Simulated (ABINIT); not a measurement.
# MoPd (P-6m2) in ABINIT: single point with LDA

Aim: the single point of MoPd with LDA.

Everything below comes from runs of ABINIT 10.8.3 (patched build). Logs are shortened: lines on timing, memory, paths and dates and some standing lists are left out, and cuts for length are marked. The log counts tension as positive stress, the text compression.

## Step 1: The structure

The structure is hexagonal, space group P-6m2 (No. 187). The conventional cell has a = 2.794 Å, b = 2.794 Å, c = 4.566 Å, α = 90.00°, β = 90.00°, γ = 120.00°. Around Pd (site symmetry -6m2) lie 6 Pd at 2.79 Å and 6 Mo at 2.80 Å. Mo (site symmetry -6m2) has 6 Mo at 2.79 Å and 6 Pd at 2.80 Å as nearest neighbours.

The cell comes from a database or a generator and needn't be the stable form of this composition.

## Step 2: Single point, LDA

run.abi reads:

```
# Pseudopotentials
pp_dirpath "./"
pseudos "Pd.upf, Mo.upf"

# Structure
acell 3*1.0 Angstrom
rprim
     2.7938960766     0.0000000000     0.0000000000
    -1.3969480383     2.4195849779     0.0000000000
     0.0000000000     0.0000000000     4.5663710000
ntypat 2
znucl 46 42
natom 2
typat 1 2
xred
     0.3333333333     0.6666666667     0.0000000000
     0.6666666667     0.3333333333     0.5000000000

# Plane-wave basis
ecut 35.0

# k points
kptopt 1
ngkpt 8 8 4
nshiftk 1
shiftk 0.0 0.0 0.0

# Exchange and correlation
ixc 7

# Bands and occupations
nband 20
occopt 3
tsmear 0.05 eV

# SCF cycle
nstep 100
tolvrs 1.0e-10

# Output
iomode 3
prtwf 0
prteig 0
prtebands 0
enunit 1
prtden 1
prtvha 1
prtvclmb 1
prtpot 1
prtelf 1
```

Potentials or basis: PseudoDojo NC SR LDA v0.4.1 standard.

Command:

```sh
> mpirun --bind-to none -np 4 abinit run.abi > log 2>&1
```

run.abo:

```text
.Version 10.8.3 of ABINIT
 Symmetries : space group P-6 m 2 (#187); Bravais hP (primitive hexag.)
================================================================================
 Values of the parameters that define the memory need of the present run
     intxc =       0    ionmov =       0      iscf =       7    lmnmax =       6
     lnmax =       6     mgfft =      48  mpssoang =       3    mqgrid =    3001
     natom =       2  nloc_mem =       1    nspden =       1   nspinor =       1
    nsppol =       1      nsym =      12    n1xccc =    2501    ntypat =       2
    occopt =       3   xclevel =       1
       mpw =        2072          nfft =       43200          nkpt =          30
================================================================================
================================================================================

--------------------------------------------------------------------------------
------------- Echo of variables that govern the present computation ------------
--------------------------------------------------------------------------------
 -outvars: echo values of preprocessed input variables --------
            acell      1.8897261259E+00  1.8897261259E+00  1.8897261259E+00 Bohr
              amu      1.06420000E+02  9.59400000E+01
             ecut      3.50000000E+01 Hartree
           enunit           1
              ixc           7
         kptrlatt        8    0    0      0    8    0      0    0    4
          kptrlen      3.45167623E+01
            natom           2
            nband          20
            ngfft          30      30      48
             nkpt          30
            nstep         100
             nsym          12
           ntypat           2
           occopt           3
        prtebands           0
           prteig           0
           prtelf           1
           prtpot           1
         prtvclmb           1
           prtvha           1
            prtwf           0
            rprim      2.7938960766E+00  0.0000000000E+00  0.0000000000E+00
                      -1.3969480383E+00  2.4195849779E+00  0.0000000000E+00
                       0.0000000000E+00  0.0000000000E+00  4.5663710000E+00
          spgroup         187
           tolvrs      1.00000000E-10
           tsmear      1.83746611E-03 Hartree
            typat      1  2
           xangst     -1.3969485113E-10  1.6130566520E+00  0.0000000000E+00
                       1.3969480382E+00  8.0652832605E-01  2.2831855000E+00
            xcart     -2.6398500984E-10  3.0482352979E+00  0.0000000000E+00
                       2.6398492042E+00  1.5241176490E+00  4.3145952896E+00
             xred      3.3333333330E-01  6.6666666670E-01  0.0000000000E+00
                       6.6666666663E-01  3.3333333337E-01  5.0000000000E-01
            znucl       46.00000   42.00000

================================================================================

 chkinp: Checking input parameters for consistency.

================================================================================
== DATASET  1 ==================================================================

--- !DatasetInfo
iteration_state: {dtset: 1, }
dimensions: {natom: 2, nkpt: 30, mband: 20, nsppol: 1, nspinor: 1, nspden: 1, mpw: 2072, }
cutoff_energies: {ecut:  35.0, pawecutdg:  -1.0, }
electrons: {nelect:   3.20000000E+01, charge:   0.00000000E+00, occopt:   3.00000000E+00, tsmear:   1.83746611E-03, }
meta: {optdriver: 0, ionmov: 0, optcell: 0, iscf: 7, paral_kgb: 0, }
...

 Exchange-correlation functional for the present dataset will be:
  LDA: Perdew-Wang 92 LSD fit to Ceperley-Alder data - ixc=7
  J.P.Perdew and Y.Wang, PRB 45, 13244 (1992)

 Real(R)+Recip(G) space primitive vectors, cartesian coordinates (Bohr,Bohr^-1):
 R(1)=  5.2796984  0.0000000  0.0000000  G(1)=  0.1894048  0.1093529  0.0000000
 R(2)= -2.6398492  4.5723529  0.0000000  G(2)=  0.0000000  0.2187058  0.0000000
 R(3)=  0.0000000  0.0000000  8.6291906  G(3)=  0.0000000  0.0000000  0.1158857
 Unit cell volume ucvol=  2.0831422E+02 bohr^3
 Angles (23,13,12)=  9.00000000E+01  9.00000000E+01  1.20000000E+02 degrees

 getcut: wavevector=  0.0000  0.0000  0.0000  ngfft=  30  30  48
         ecut(hartree)=     35.000   => boxcut(ratio)=   2.08868

--- Pseudopotential description ------------------------------------------------
- pspini: atom type   1  psp file is ./Pd.upf
12 -1012 2 -1 1222                            pspcod,pspxc,lmax,lloc,mmax
     nproj     2     2     2

- pspini: atom type   2  psp file is ./Mo.upf
12 -1012 2 -1 1602                            pspcod,pspxc,lmax,lloc,mmax
     nproj     2     2     2

   1.34878570E+03                                ecore*ucvol(ha*bohr**3)
--------------------------------------------------------------------------------

================================================================================

--- !BeginCycle
iteration_state: {dtset: 1, }
solver: {iscf: 7, nstep: 100, nline: 4, wfoptalg: 0, }
tolerances: {tolvrs: 1.00E-10, }
...

     iter   Etot(hartree)      deltaE(h)  residm     vres2
 ETOT  1  -203.54444044789    -2.035E+02 3.974E-01 1.226E+04
 ETOT  2  -201.21382983954     2.331E+00 4.146E-02 3.611E+04
 ETOT  3  -204.81568643969    -3.602E+00 9.127E-02 4.311E+03
 ETOT  4  -205.28628776757    -4.706E-01 1.602E-01 3.290E+02
 ETOT  5  -205.30187031476    -1.558E-02 4.969E-03 2.070E+02
 ETOT  6  -205.32092151948    -1.905E-02 1.550E-02 5.440E+01
 ETOT  7  -205.32510641856    -4.185E-03 5.339E-04 1.743E+01
 ETOT  8  -205.32709179423    -1.985E-03 6.497E-04 7.188E-01
 ETOT  9  -205.32717192895    -8.013E-05 6.548E-04 1.755E-02
 ETOT 10  -205.32717400569    -2.077E-06 2.214E-03 1.900E-04
 ETOT 11  -205.32717402598    -2.029E-08 1.889E-03 8.415E-06
 ETOT 12  -205.32717402696    -9.719E-10 1.740E-03 5.252E-08
 ETOT 13  -205.32717402696    -6.281E-12 1.127E-03 1.224E-11

 At SCF step   13       vres2   =  1.22E-11 < tolvrs=  1.00E-10 =>converged.

 Compute ELF
--------------------------------------------------------------------------------

 Compute kinetic energy density

 Compute gradient of the electron density
 Electron Localization Function (ELF) [min:0;max:1]
)     Maximum=    8.4932E-01  at reduced coord.    0.6667    0.3333    0.6250
)     Minimum=    4.4018E-08  at reduced coord.    0.6667    0.3333    0.5000
   Integrated=    6.7810E+01

--------------------------------------------------------------------------------
 End of ELF section

 Cartesian components of stress tensor (hartree/bohr^3)
  sigma(1 1)=  6.11832375E-04  sigma(3 2)=  0.00000000E+00
  sigma(2 2)=  6.11832374E-04  sigma(3 1)=  0.00000000E+00
  sigma(3 3)=  4.82132665E-04  sigma(2 1)=  0.00000000E+00

--- !ResultsGS
iteration_state: {dtset: 1, }
comment   : Summary of ground state results
lattice_vectors:
- [  5.2796984,   0.0000000,   0.0000000, ]
- [ -2.6398492,   4.5723529,   0.0000000, ]
- [  0.0000000,   0.0000000,   8.6291906, ]
lattice_lengths: [   5.27970,    5.27970,    8.62919, ]
lattice_angles: [ 90.000,  90.000, 120.000, ] # degrees, (23, 13, 12)
lattice_volume:   2.0831422E+02
convergence: {deltae: -6.281E-12, res2:  1.224E-11, residm:  1.127E-03, diffor: null, }
etotal    :  -2.05327174E+02
entropy   :   0.00000000E+00
fermie    :   5.38571994E-01
cartesian_stress_tensor: # hartree/bohr^3
- [  6.11832375E-04,   0.00000000E+00,   0.00000000E+00, ]
- [  0.00000000E+00,   6.11832374E-04,   0.00000000E+00, ]
- [  0.00000000E+00,   0.00000000E+00,   4.82132665E-04, ]
pressure_GPa:  -1.6729E+01
xred      :
- [  3.3333E-01,   6.6667E-01,   0.0000E+00, Pd]
- [  6.6667E-01,   3.3333E-01,   5.0000E-01, Mo]
cartesian_forces: # hartree/bohr
- [  1.30559953E-26,   9.57311066E-25,  -0.00000000E+00, ]
- [ -1.30559953E-26,  -9.57311066E-25,  -0.00000000E+00, ]
force_length_stats: {min:   9.57400092E-25, max:   9.57400092E-25, mean:   9.57400092E-25, }
...

 Integrated electronic density in atomic spheres:
 ------------------------------------------------
 Atom  Sphere_radius  Integrated_density
    1        2.00000         15.22899808
    2        2.00000         10.49067712
================================================================================

 ----iterations are completed or convergence reached----

 Mean square residual over all n,k,spin=   24.728E-07; max=  11.274E-04
 reduced coordinates (array xred) for    2 atoms
       0.333333333300      0.666666666700      0.000000000000
       0.666666666633      0.333333333367      0.500000000000
 rms dE/dt=  3.6030E-24; max dE/dt=  1.3786E-25; dE/dt below (all hartree)
    1       0.000000000000     -0.000000000000      0.000000000000
    2       0.000000000000     -0.000000000000      0.000000000000

 cartesian coordinates (angstrom) at end:
    1     -0.00000000013969     1.61305665201399     0.00000000000000
    2      1.39694803816031     0.80652832604732     2.28318550000000

 cartesian forces (hartree/bohr) at end:
    1      0.00000000000000     0.00000000000000    -0.00000000000000
    2     -0.00000000000000    -0.00000000000000    -0.00000000000000
 frms,max,avg= 5.5275520E-25 9.5731107E-25   0.000E+00  0.000E+00  0.000E+00 h/b

 cartesian forces (eV/Angstrom) at end:
    1      0.00000000000000     0.00000000000000    -0.00000000000000
    2     -0.00000000000000    -0.00000000000000    -0.00000000000000
 frms,max,avg= 2.8423815E-23 4.9226914E-23   0.000E+00  0.000E+00  0.000E+00 e/A
 length scales=  1.889726125908  1.889726125908  1.889726125908 bohr
              =  1.000000000000  1.000000000000  1.000000000000 angstroms
 Fermi (or HOMO) energy (eV) =  14.65529   Average Vxc (eV)= -13.88544
 Eigenvalues (   eV  ) for nkpt=  30  k points:
 kpt#   1, nband= 20, wtk=  0.00391, kpt=  0.0000  0.0000  0.0000 (reduced coord)
 -70.08112  -46.27400  -36.03304  -35.65607  -35.65607  -20.48870  -19.72073  -19.72073
   7.15566    9.03923   11.41962   11.41962   12.20194   12.43181   12.43181   14.10399
  14.10399   15.37038   16.88748   16.88748
 prteigrs : prtvol=0 or 1, do not print more k-points.

--- !EnergyTerms
iteration_state     : {dtset: 1, }
comment             : Components of total free energy in Hartree
kinetic             :  6.75040657325965E+01
hartree             :  3.69603402275630E+01
xc                  : -3.07362247377610E+01
Ewald energy        : -1.58078839053382E+02
psp_core            :  6.47476530935128E+00
local_psp           : -1.36977109893175E+02
non_local_psp       :  9.52661893048728E+00
internal            : -2.05326383484320E+02
'-kT*entropy'       : -7.90542642224340E-04
total_energy        : -2.05327174026962E+02
total_energy_eV     : -5.58723703924341E+03
band_energy         : -1.41315762560405E+01
...

 Cartesian components of stress tensor (hartree/bohr^3)
  sigma(1 1)=  6.11832375E-04  sigma(3 2)=  0.00000000E+00
  sigma(2 2)=  6.11832374E-04  sigma(3 1)=  0.00000000E+00
  sigma(3 3)=  4.82132665E-04  sigma(2 1)=  0.00000000E+00

-Cartesian components of stress tensor (GPa)         [Pressure= -1.6729E+01 GPa]
- sigma(1 1)=  1.80007299E+01  sigma(3 2)=  0.00000000E+00
- sigma(2 2)=  1.80007299E+01  sigma(3 1)=  0.00000000E+00
- sigma(3 3)=  1.41848327E+01  sigma(2 1)=  0.00000000E+00

== END DATASET(S) ==============================================================
================================================================================

 -outvars: echo values of variables after computation  --------
            acell      1.8897261259E+00  1.8897261259E+00  1.8897261259E+00 Bohr
           etotal     -2.0532717403E+02
            fcart      1.3055995319E-26  9.5731106629E-25 -0.0000000000E+00
                      -1.3055995319E-26 -9.5731106629E-25 -0.0000000000E+00
            rprim      2.7938960766E+00  0.0000000000E+00  0.0000000000E+00
                      -1.3969480383E+00  2.4195849779E+00  0.0000000000E+00
                       0.0000000000E+00  0.0000000000E+00  4.5663710000E+00
           strten      6.1183237461E-04  6.1183237381E-04  4.8213266499E-04
                       0.0000000000E+00  0.0000000000E+00  0.0000000000E+00
           xangst     -1.3969485113E-10  1.6130566520E+00  0.0000000000E+00
                       1.3969480382E+00  8.0652832605E-01  2.2831855000E+00
             xred      3.3333333330E-01  6.6666666670E-01  0.0000000000E+00
                       6.6666666663E-01  3.3333333337E-01  5.0000000000E-01
 Calculation completed.
```

Run time: 26 s. Hardware: 4 MPI ranks of Intel Xeon Platinum 8488C (Sapphire Rapids), shared host; peak memory 0.24 GiB.

Results:

```yaml
Free_energy: -5587.2370 eV
Band_gap_on_the_k_mesh: none (metal or under the smearing width)
Valence_electrons_inside_the_program's_atomic_spheres: Pd 15.23; Mo 10.49
```

Levels at points of the mesh, in eV from the Fermi level:
```
           k point  band 12  band 13  band 14  band 15  band 16  band 17  band 18  band 19  band 20
(0.00, 0.00, 0.00)    -3.24    -2.45    -2.22    -2.22    -0.55    -0.55     0.72     2.23     2.23
(0.50, 0.00, 0.00)    -3.11    -2.25    -2.00    -1.11    -0.75     2.12     2.97     4.13     6.22
(0.00, 0.00, 0.50)    -3.33    -3.33    -2.43    -2.43    -1.84    -0.04    -0.04     2.19     2.19
(0.50, 0.00, 0.50)    -3.65    -2.53    -0.78    -0.69     0.87     1.32     2.26     3.58     4.14
```

Caveat: the cutoff is too short for stress, so the log's stress isn't used.
